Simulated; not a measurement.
## LiMg₁₄Ni, space group P-6m2: a conversion between chain and input file, step by step

Computed with an electronic-structure code through its Python package.

`input.yaml`
```yaml
crystal:
  lattice:
    - [6.335374, 0.0, 0.0]
    - [-3.167687, 5.486595, 0.0]
    - [0.0, 0.0, 9.754099]
  atoms:
    - { symbol: Li, position: [0.0, 0.0, 0.5] }
    - { symbol: Mg, position: [0.997071, 0.498536, 0.0] }
    - { symbol: Mg, position: [0.00293, 0.501465, 0.5] }
    - { symbol: Mg, position: [0.501464, 0.002929, 0.0] }
    - { symbol: Mg, position: [0.498535, 0.99707, 0.5] }
    - { symbol: Mg, position: [0.501464, 0.498536, 0.0] }
    - { symbol: Mg, position: [0.498535, 0.501465, 0.5] }
    - { symbol: Mg, position: [0.159747, 0.840253, 0.241842] }
    - { symbol: Mg, position: [0.159747, 0.840253, 0.758158] }
    - { symbol: Mg, position: [0.159747, 0.319493, 0.241842] }
    - { symbol: Mg, position: [0.159747, 0.319493, 0.758158] }
    - { symbol: Mg, position: [0.680507, 0.840253, 0.241842] }
    - { symbol: Mg, position: [0.680507, 0.840253, 0.758158] }
    - { symbol: Mg, position: [0.666667, 0.333333, 0.25299] }
    - { symbol: Mg, position: [0.666667, 0.333333, 0.74701] }
    - { symbol: Ni, position: [0.0, 0.0, 0.0], spin: 1.5 }
magnetization:
  spin_polarized: true
kpoints:
  mp_grid: { kspacing: 0.3 }
hamiltonian:
  xc: pbesol
scf:
  occupations: { method: fermi_dirac, width: 0.05 }
output:
  forces: true
  stress: true
  eigenvalues: true
elastic:
  mode: relaxed_ion
```

Typed at the interpreter:
```pycon
>>> import dft as az
>>> job = az.Calculation.from_yaml('input.yaml')
>>> print(job.to_python())
(
    az.Lattice.of(((6.335374, 0.0, 0.0), (-3.167687, 5.486595, 0.0), (0.0, 0.0, 9.754099)))
    .atom("Li", (0.0, 0.0, 0.5))
    .atom("Mg", (0.997071, 0.498536, 0.0))
    .atom("Mg", (0.00293, 0.501465, 0.5))
    .atom("Mg", (0.501464, 0.002929, 0.0))
    .atom("Mg", (0.498535, 0.99707, 0.5))
    .atom("Mg", (0.501464, 0.498536, 0.0))
    .atom("Mg", (0.498535, 0.501465, 0.5))
    .atom("Mg", (0.159747, 0.840253, 0.241842))
    .atom("Mg", (0.159747, 0.840253, 0.758158))
    .atom("Mg", (0.159747, 0.319493, 0.241842))
    .atom("Mg", (0.159747, 0.319493, 0.758158))
    .atom("Mg", (0.680507, 0.840253, 0.241842))
    .atom("Mg", (0.680507, 0.840253, 0.758158))
    .atom("Mg", (0.666667, 0.333333, 0.25299))
    .atom("Mg", (0.666667, 0.333333, 0.74701))
    .atom("Ni", (0.0, 0.0, 0.0), moment=1.5)
    .calculation()
    .kpoints(spacing=0.3)
    .functional("pbesol")
    .spin("collinear")
    .occupations(method="fermi_dirac", width=0.05)
    .elastic(mode="relaxed_ion")
    .forces()
    .stress()
    .band_table(publish=True)
)
```

The input is only written out: it wasn't run, and its settings aren't tested. The structure comes from a database and needn't be a stable phase.

The run behind this (16 atoms in its input) took 0.4 s (wall time) on one thread of Arm Neoverse V2. The host was shared with other jobs. The program was a development build.
